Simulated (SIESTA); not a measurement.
CdPbS2 under changes of volume

One of the cells (23.851 Å³/atom); the others are scaled copies at fixed shape and fractional positions:

```
Pb Cd S
1.0
     2.03929    1.17738    6.62259
    -2.03929    1.17738    6.62259
     0.00000   -2.35477    6.62259
Pb Cd S
1 1 2
Direct
  0.50000 0.50000 0.50000
  0.00000 0.00000 0.00000
  0.25872 0.25872 0.25872
  0.74128 0.74128 0.74128
```

The cell comes from a database or a generator and needn't be the stable form of this composition.

```yaml
Program: SIESTA 5.4.2
Functional: LDA
Potentials_or_basis: PseudoDojo 0.4 standard (LDA files)
Basis: DZP (energy shift 0.003 Ry; two zetas on semicore shells)
Grid_cutoff: 800 Ry
Energy_shift: 0.003 Ry
k_mesh: 8 × 8 × 8
Occupations: fermi-dirac, width 0.05 eV
Spin: no spin polarisation
```

| volume (Å³/atom) | energy over the lowest point (meV/atom) | pressure (GPa) | gap on the mesh (eV) | largest force (eV/Å) |
| --- | --- | --- | --- | --- |
| 22.420 | 0.00 | -1.2 | 0.70 | 0.180 |
| 22.897 | 5.81 | -2.7 | 0.74 | 0.174 |
| 23.374 | 15.73 | -4.0 | 0.78 | 0.168 |
| 23.851 | 29.28 | -5.1 | 0.81 | 0.160 |
| 24.329 | ? | ? | ? | ? |
| 24.806 | 65.64 | -7.0 | 0.86 | 0.145 |
| 25.283 | 87.79 | -7.8 | 0.88 | 0.137 |

Question: What does the run at 24.329 Å³/atom give?

Answer: Energy over the lowest point 46.03 meV/atom; pressure -6.1 GPa; gap on the mesh 0.84 eV; largest force 0.152 eV/Å.

Worked out: A Birch-Murnaghan fit of order 3 (a polynomial in V^(-2/3)) to the other rows has its minimum at 22.06 Å³/atom, just outside them, with B0 = V·E''(V) = 78 GPa and B' = 4.6 at fixed shape and positions, which overstates the stiffness. It gives 46.05 meV/atom at 24.329 Å³/atom, against the run's 46.03, and -dE/dV = -6.1 GPa, against -6.1. A parabola through the other rows of the gap, of slope 1.28 eV per unit of ln V there, gives 0.84 eV, against the run's 0.84.

Energies are extrapolated to zero smearing.

Caveats: spin-orbit coupling is left out, which as a rule narrows the gap of such compounds by several tenths of an eV; the basis of atomic orbitals isn't converged, which shifts pressures, moduli and gaps.

A mesh can miss the band edges.

Run times: 7 timed runs behind this (LDA single point; inputs of 4 atoms) took 3 to 3.7 min of wall time each (median 3.3 min), on one thread of Intel Xeon 6975P-C (Granite Rapids). Launch command of the longest: `siesta CdPbS2.fdf > CdPbS2.out 2>&1`. The hosts were shared, so the times are rough.
